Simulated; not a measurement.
# Pb: response to strain

Aim: deform Pb (zz strain of +1 %) and compute stress, forces and field gradients with LAPW, PAW and all-electron datasets made for the crystal.

Method: DFT LDA, scalar-relativistic.

### 1 The structure to begin with

The structure is cubic, space group Fd-3m (No. 227). Conventional cell: a = 6.878 Å, b = 6.878 Å, c = 6.878 Å, α = 90.00°, β = 90.00°, γ = 90.00°. Pb (site symmetry -43m) has 4 Pb at 2.98 Å as nearest neighbours.

Structure file:

```
Pb
1.0
     0.00000    3.43900    3.43900
     3.43900    0.00000    3.43900
     3.43900    3.43900    0.00000
Pb
2
Direct
  0.00000 0.00000 0.00000
  0.25000 0.25000 0.25000
```

Atoms are numbered in the order of the input: Pb1, Pb2.

### 2 The deformed structure

Space group Fd-3m before, I4_1/amd after.

### 3 All-electron LAPW

The input, input.yaml:

```yaml
crystal:
  lattice:
    - [0.0, 3.4390000555, 3.4733900561]
    - [3.4390000555, 0.0, 3.4733900561]
    - [3.4390000555, 3.4390000555, 0.0]
  atoms:
    - { symbol: Pb, position: [0.0, 0.0, 0.0] }
    - { symbol: Pb, position: [0.25, 0.25, 0.25] }
kpoints:
  mp_grid: { grid: [8, 8, 8] }
  band_path:
    path:
      - [0.0, 0.0, 0.0]
      - [0.0, 0.5, 0.5]
      - [0.25, 0.75, 0.5]
      - [0.0, 0.5, 0.0]
      - [0.0, 0.0, 0.0]
      - [0.5, 0.5, 0.0]
      - [0.3725370062, 0.6274629938, 0.0]
      - [-0.3725370062, 0.3725370062, 0.0]
      - [0.0, 0.0, 0.0]
    npoints: 5
scf:
  occupations: { method: fermi_dirac, width: 0.05 }
hamiltonian:
  xc: lda
  pseudopotentials: { kind: all_electron, lapw: { basis_error: 0.00025 } }
output:
  forces: true
  stress: true
  eigenvalues: true
```

Command:

```bash
dft run input.yaml --threads 1 --pin off --max-ram 3072MiB --backend cpu --events-out ev --progress --plain --runs-dir out
```

The log of the run (excerpt; [...] marks lines left out):

```text
LAPW: plane waves up to 8.335 Å⁻¹, error target 2.5e-4 eV per atom; small_component_spin mean_spin; Pb in spheres of 1.494 Å, 36 of its electrons in bands, Dirac shells []
[...]
Pseudopotentials: kind: all_electron
Pseudopotential: Pb, LAPW, valence charge 36, Koelling and Harmon's equation, gaussian nucleus
Functional definition: SPW92
[...]
Crystal: 2 atoms, lattice volume = 82.158 Å³
Basis set: ecut = 264.70728074551585 eV, 837 PW (Γ), exchange–correlation at level 2
Bands: 44, of which v1, the nominal top of the filled ones, is band 36 counted from 1 (35 counted from 0)
Symmetry: 16 space group operations
Space group: I41/amd (ITA 141), of the structure as read, at distance tolerance 4.3e-5 Å
k-points: 59 of 512
[...]
SCF iter   1: F=—  HF=-1135524.954848 eV  |F-HF|=—  |Δ(HF+E_count)|=         —  Δρ=1.10e-2  dr2=1.41e-1  ethr=1.96e-4  ⟨swp⟩=2.8  Hψ=15961  notcnv=0
[...]
the basis was enlarged: its passes take 215.7 KiB over the memory plan, 1 of 1 planned eigensolver slots
[...]
SCF iter   7: F=-1135524.896992 eV  HF=-1135524.896992 eV  |F-HF|=1.63e-9  |Δ(HF+E_count)|=   1.75e-8  Δρ=1.06e-6  dr2=9.28e-10  ethr=5.60e-11  ⟨swp⟩=3.0  Hψ=7431  notcnv=0
[...]
NSCF: frozen V_eff on 41 k-points
SCF converged after 7 iterations
Free energy (F): -1135524.896992 eV
[...]
E sigma→0 (E₀):  -1135524.894932 eV
Entropy (-TS):   -0.004120 eV (-2.060 meV/atom)
Fermi energy:    10.115407 eV
[...]
--- Forces (eV/Å), atoms counted from 1 ---
  atom   1  Pb    -0.00000000     0.00000000     0.00000000
  atom   2  Pb     0.00000000     0.00000000    -0.00000000
[...]
--- Stress (GPa, compression-positive) ---
       -0.997003       0.000000      -0.000000
        0.000000      -0.997003      -0.000000
       -0.000000      -0.000000      -1.108859
  P = ⅓ Tr σ = -1.0343 GPa (-10.343 kbar)
--- Band table (eV; the first three rows and the last of 59) ---
[...]
```

Wall time 53 s (1 thread of Arm Neoverse V1, shared host); peak memory 0.49 GiB.

This run gives: pressure -1.03 GPa; no gap.

### 4 PAW on the default files

The input, input.yaml:

```yaml
crystal:
  lattice:
    - [0.0, 3.4390000555, 3.4733900561]
    - [3.4390000555, 0.0, 3.4733900561]
    - [3.4390000555, 3.4390000555, 0.0]
  atoms:
    - { symbol: Pb, position: [0.0, 0.0, 0.0] }
    - { symbol: Pb, position: [0.25, 0.25, 0.25] }
kpoints:
  mp_grid: { grid: [8, 8, 8] }
scf:
  occupations: { method: fermi_dirac, width: 0.05 }
hamiltonian:
  xc: lda
  pseudopotentials: { kind: paw }
output:
  forces: true
  stress: true
  eigenvalues: true
  efg: { contact_densities: true }
  write_density: true
  write_potential: true
  elf: true
  volumetric_format: npy
```

Command:

```bash
dft run input.yaml --threads 1 --pin off --max-ram 3072MiB --backend cpu --events-out ev --progress --plain --runs-dir out
```

The log of the run:

```text
Pb: output.efg is read without spin–orbit coupling, which moves field gradients at and beside such atoms by some per cent and up to a factor of two; PAW files take it under magnetization.noncollinear and magnetization.spin_orbit
Engine: dft
Pseudopotentials: kind: paw
Pseudopotential: Pb, paw, valence charge 14, recommended cutoff 420 eV (normal)
[... 1 set-up line as earlier in the session ...]
  exchange = slater_x
  correlation = pw_c
Crystal: 2 atoms, lattice volume = 82.158 Å³
Basis set: ecut = 420 eV, 1639 PW (Γ)
Bands: 18, of which v1, the nominal top of the filled ones, is band 14 counted from 1 (13 counted from 0)
[... 2 set-up lines as earlier in the session ...]
k-points: 59 of 512
Non-local potential: Pb, projectors of the file, l = 0: 2, l = 1: 2, l = 2: 2, l = 3: 2
PAW form: soft (Blöchl's): semilocal exchange-correlation on the pseudo side does not see the compensation charge
PAW frozen core: Pb, regenerated for the run's functional, and the local potential with it (the file was generated under x = pbe(κ = 0.804, μ = 0.2195149727645171), c = pbe(β = 0.06672455060314922))
PAW one-centre angular grid: Pb, 590 points (default); XC on 64 Gauss nodes
Initial density: superposition of atomic densities (neutral atoms: chi_scale 0, normalization atom), corrected by the library's trained network
Initial wavefunctions: pseudopotential atomic-orbital guess
Functional: x = slater, c = lda
SCF iter   1: F=—  HF=-23204.083803 eV  |F-HF|=—  |Δ(HF+E_count)|=         —  Δρ=4.00e-3  dr2=9.71e-3  ethr=1.77e-3  ⟨swp⟩=6.1  Hψ=5582  notcnv=0
preconditioner: auto → none  [insulator: Δε(μ)=0.284 eV  Ē_g=16.590 eV  σ=0.050 eV  W_gap=0.53  n_scr=14 (ndim 8)  ℏωp=21.7 eV  f_vac=0.122  D(μ)=0.53/eV (n_scr^D=0)  ε∞_Penn≈2.7]
SCF iter   2: F=—  HF=-23204.079854 eV  |F-HF|=—  |Δ(HF+E_count)|=   3.95e-3  Δρ=7.34e-4  dr2=2.12e-4  ethr=3.47e-5  ⟨swp⟩=2.1  Hψ=2572  notcnv=0
SCF iter   3: F=—  HF=-23204.079916 eV  |F-HF|=—  |Δ(HF+E_count)|=   6.24e-5  Δρ=2.33e-4  dr2=2.41e-5  ethr=7.56e-7  ⟨swp⟩=2.6  Hψ=1898  notcnv=0
SCF iter   4: F=—  HF=-23204.079941 eV  |F-HF|=—  |Δ(HF+E_count)|=   2.44e-5  Δρ=1.20e-5  dr2=1.30e-7  ethr=8.62e-8  ⟨swp⟩=1.9  Hψ=1168  notcnv=0
iter 5 did not close the SCF: its close was put off for the readings that it lacked (scf_convergence_deferred on its scf_iter line)
SCF iter   5: F=-23204.079941 eV  HF=-23204.079941 eV  |F-HF|=3.20e-10  |Δ(HF+E_count)|=   1.11e-7  Δρ=1.62e-6  dr2=1.69e-9  ethr=4.65e-10  ⟨swp⟩=2.6  Hψ=1621  notcnv=0
SCF iter   6: F=-23204.079941 eV  HF=-23204.079941 eV  |F-HF|=1.09e-11  |Δ(HF+E_count)|=  7.13e-10  Δρ=1.31e-7  dr2=8.13e-12  ethr=6.04e-12  ⟨swp⟩=6.4  Hψ=6543  notcnv=0
SCF 1 converged in 6 iterations: F = -23204.079941 eV  dr2 = 8.13e-12
SCF converged after 6 iterations
Free energy (F): -23204.079941 eV
Harris-Foulkes:  -23204.079941 eV  (|F-HF|=1.09e-11)
Internal energy: -23204.075816 eV  (E = F + TS)
E sigma→0 (E₀):  -23204.077878 eV
Entropy (-TS):   -0.004125 eV (-2.062 meV/atom)
Fermi energy:    6.641346 eV
--- Per-component energies (eV) ---
  E_band       = -191.688968
  E_kinetic    = 581.613612
  E_local      = -2752.907420  (includes V_loc(G=0)·N_el)
  E_nonlocal   = 707.749693
  E_hartree    = 1108.930015
  E_xc         = -436.554863
  E_vxc        = -265.104424  (∫ρ·V_xc dr)
  E_paw        = -20209.609479  (= ΣΔE_a)
  E_vpaw       = -680.900604  (= ΣTr[D̂ρ^β])
  E_aug_tail   = 0.000100  (compensation charges beyond the density's cutoff)
  E_ewald      = -2203.142047
  E_core_change = -0.155427  (= ΣΔE_core)
  E_smearing   = -0.004125  (= −TS)
  E_closure    = 0.000000  (closes the sum)
  Σ components = -23204.079941   (vs F -23204.079941, Δ=0.00e0)
--- Forces (eV/Å), atoms counted from 1 ---
  atom   1  Pb     0.00000000     0.00000000    -0.00000000
  atom   2  Pb     0.00000000     0.00000000     0.00000000
  max |Σ_I F_I| component: 6.94e-18 eV/Å
--- Stress (GPa, compression-positive) ---
       -1.002246       0.000000      -0.000000
        0.000000      -1.002246      -0.000000
       -0.000000      -0.000000      -1.114158
  P = ⅓ Tr σ = -1.0395 GPa (-10.395 kbar)
--- PAW observables at the nuclei: V_zz in 10²¹ V/m², potentials from the cell's mean, atoms counted from 1 ---
  atom   1  Pb V_zz =    -0.934917   η = 0.0000   by run symmetry: allowed
            electrostatic potential = -17476.697126 V   contact ρ = 16468871.873837 e/Å³
  atom   2  Pb V_zz =    -0.934917   η = 0.0000   by run symmetry: allowed
            electrostatic potential = -17476.697126 V   contact ρ = 16468871.873837 e/Å³
--- Band table (eV; the first three rows and the last of 59) ---
  k-point 0: bands = ["-10.5026", "-10.5026", "-10.4969", "-10.4240", "-10.4213", "-10.0059", "-9.9984", "-9.9984", "-9.9786", "-9.9741", "-4.5306", "2.5100", "6.9491", "7.0118", "7.0118", "8.9722", "8.9722", "9.0152"]
  k-point 1: bands = ["-10.5173", "-10.5139", "-10.4970", "-10.4024", "-10.4004", "-10.0275", "-10.0263", "-10.0092", "-9.9546", "-9.9540", "-4.3991", "2.0528", "6.6711", "6.7193", "6.7531", "9.2410", "9.2973", "9.3322"]
  k-point 2: bands = ["-10.5373", "-10.5328", "-10.4884", "-10.3685", "-10.3672", "-10.0559", "-10.0553", "-10.0313", "-9.9346", "-9.9311", "-4.0257", "1.0205", "6.1105", "6.2673", "6.3176", "9.8155", "9.8167", "10.3648"]
  k-point 58: bands = ["-10.5710", "-10.5710", "-10.4061", "-10.4061", "-10.1985", "-10.1985", "-10.0872", "-10.0872", "-9.8853", "-9.8853", "-1.9333", "-1.9333", "4.6792", "4.6792", "7.4506", "7.4506", "13.6504", "13.6504"]
```

Run time: 8.3 s. Hardware: 1 thread of Arm Neoverse V1, shared host; peak memory 0.42 GiB.

Result: pressure -1.04 GPa; no gap; Vzz Pb1 -0.93 (η = 0.00) (10²¹ V/m²).

The fields are shown in the conventional cell of this run's space group, carried over from its grid by interpolation.

Density in a lattice plane of the grid's cell (edges 4.86 and 6.95 Å, at 0.000 of the third edge), which holds Pb.

Values in e/Å³, 12 rows by 8 columns:
```
 3.51  1.29  0.30  0.27  0.37  0.27  0.30  1.29
 0.37  0.27  0.30  1.29  3.51  1.29  0.30  0.27
 0.07  0.09  0.32  3.18 10.36  3.18  0.32  0.09
 0.02  0.04  0.19  1.29  3.51  1.29  0.19  0.04
 0.01  0.02  0.07  0.22  0.37  0.22  0.07  0.02
 0.01  0.01  0.03  0.05  0.07  0.05  0.03  0.01
 0.01  0.01  0.01  0.02  0.02  0.02  0.01  0.01
 0.02  0.02  0.01  0.01  0.01  0.01  0.01  0.02
 0.07  0.05  0.03  0.01  0.01  0.01  0.03  0.05
 0.37  0.22  0.07  0.02  0.01  0.02  0.07  0.22
 3.51  1.29  0.19  0.04  0.02  0.04  0.19  1.29
10.38  3.18  0.32  0.09  0.07  0.09  0.32  3.18
```
Columns run along the first of these edges and rows up along the second, over one cell in 8 and 12 even steps from the bottom left corner. Atoms in the plane (fractional): Pb at (0.00, 0.00), Pb at (0.50, 0.75).

ELF in the same plane.

Values, 12 rows by 8 columns:
```
0.18 0.37 0.39 0.37 0.37 0.37 0.39 0.37
0.37 0.37 0.39 0.37 0.18 0.37 0.39 0.37
0.26 0.29 0.36 0.22 0.00 0.22 0.36 0.29
0.07 0.17 0.38 0.41 0.19 0.41 0.38 0.17
0.02 0.07 0.27 0.37 0.36 0.37 0.27 0.07
0.01 0.02 0.09 0.21 0.26 0.21 0.09 0.02
0.02 0.02 0.03 0.05 0.07 0.05 0.03 0.02
0.07 0.05 0.03 0.02 0.02 0.02 0.03 0.05
0.26 0.21 0.09 0.02 0.01 0.02 0.09 0.21
0.37 0.37 0.27 0.07 0.02 0.07 0.27 0.37
0.18 0.41 0.38 0.17 0.07 0.17 0.38 0.41
0.00 0.21 0.36 0.30 0.26 0.30 0.36 0.21
```
Columns run along the first of these edges and rows up along the second, over one cell in 8 and 12 even steps from the bottom left corner. Atoms in the plane (fractional): Pb at (0.00, 0.00), Pb at (0.50, 0.75).

Both are smooth fields of the valence electrons: close to the nuclei they are not physical.

### 5 All-electron PAW on datasets made for the crystal

input.yaml: that of step 4 with these lines changed.

```diff
@@ -14,3 +14,3 @@
   xc: lda
-  pseudopotentials: { kind: paw }
+  pseudopotentials: { kind: all_electron, datasets: crystal }
 output:
@@ -20,5 +20 @@
   efg: { contact_densities: true }
-  write_density: true
-  write_potential: true
-  elf: true
-  volumetric_format: npy
```

Command:

```bash
dft run input.yaml --threads 1 --pin off --max-ram 3072MiB --backend cpu --events-out ev --progress --plain --runs-dir out
```

The log of the run (excerpt; [...] marks lines left out):

```text
[...]
band count auto-derived: 19 (N_el = 28.0; filled up to band 14; 18 by the electrons, moments and atoms)
Pb: output.efg is read without spin–orbit coupling, which moves field gradients at and beside such atoms by some per cent and up to a factor of two; PAW files take it under magnetization.noncollinear and magnetization.spin_orbit
[...]
[... 1 set-up line as earlier in the session ...]
Pseudopotential: Pb, paw, valence charge 14, recommended cutoff 240 eV (normal), Koelling and Harmon's equation, gaussian nucleus
[... 1 set-up line as earlier in the session ...]
[...]
Crystal: 2 atoms, lattice volume = 82.158 Å³
Basis set: ecut = 240 eV, 717 PW (Γ)
Bands: 19, of which v1, the nominal top of the filled ones, is band 14 counted from 1 (13 counted from 0)
[... 2 set-up lines as earlier in the session ...]
k-points: 59 of 512
[...]
  atom   1  Pb     0.00000000     0.00000000    -0.00000000
  atom   2  Pb    -0.00000000     0.00000000     0.00000000
[...]
--- Stress (GPa, compression-positive) ---
       -0.997073       0.000000       0.000000
        0.000000      -0.997073      -0.000000
        0.000000      -0.000000      -1.108918
  P = ⅓ Tr σ = -1.0344 GPa (-10.344 kbar)
--- PAW observables at the nuclei: V_zz in 10²¹ V/m², potentials from the cell's mean, atoms counted from 1 ---
  atom   1  Pb V_zz =    -0.936912   η = 0.0000   by run symmetry: allowed
            electrostatic potential = -17469.956859 V   contact ρ = 16457094.254480 e/Å³
  atom   2  Pb V_zz =    -0.936912   η = 0.0000   by run symmetry: allowed
            electrostatic potential = -17469.956859 V   contact ρ = 16457094.254480 e/Å³
--- Band table (eV; the first three rows and the last of 59) ---
  k-point 0: bands = ["-7.0278", "-7.0278", "-7.0220", "-6.9490", "-6.9461", "-6.5307", "-6.5233", "-6.5233", "-6.5031", "-6.4989", "-1.0567", "5.9885", "10.4228", "10.4856", "10.4856", "12.4463", "12.4463"]
[...]
```

Run time: 9.2 s. Hardware: 1 thread of Arm Neoverse V1, shared host; peak memory 0.4 GiB.

Read from it: pressure -1.03 GPa; no gap; Vzz Pb1 -0.94 (η = 0.00) (10²¹ V/m²).

### 6 Stress and forces compared

Stress (GPa, compression positive):

```
          method     xx     yy     zz    yz    xz    xy
            LAPW  -1.00  -1.00  -1.11  0.00  0.00  0.00
             PAW  -1.00  -1.00  -1.11  0.00  0.00  0.00
crystal datasets  -1.00  -1.00  -1.11  0.00  0.00  0.00
```

```
          method  pressure (GPa)  Vzz Pb1 (10²¹ V/m²)  SCF cycles, all passes
            LAPW           -1.03                    –                       7
             PAW           -1.04                -0.93                       6
crystal datasets           -1.03                -0.94                       9
```

### 7 What came out

| quantity | value |
| --- | --- |
| pressure | LAPW -1.03, PAW -1.04, crystal datasets -1.03 GPa |
| largest shear or deviatoric stress (LAPW) | 0.07 GPa |

The largest part of the stress beyond the pressure is 0.07 GPa in size, in the zz component; the atoms are carried along and not relaxed. No run of the undeformed cell stands beside it, so the pressure holds what the given cell had before the change. PAW: stress within 0.01 GPa of LAPW. Crystal datasets: stress within 0.01 GPa of LAPW. Spin-orbit coupling is left out, though the cell holds Pb; in elements this heavy it can shift bands and gaps by tenths of an eV.
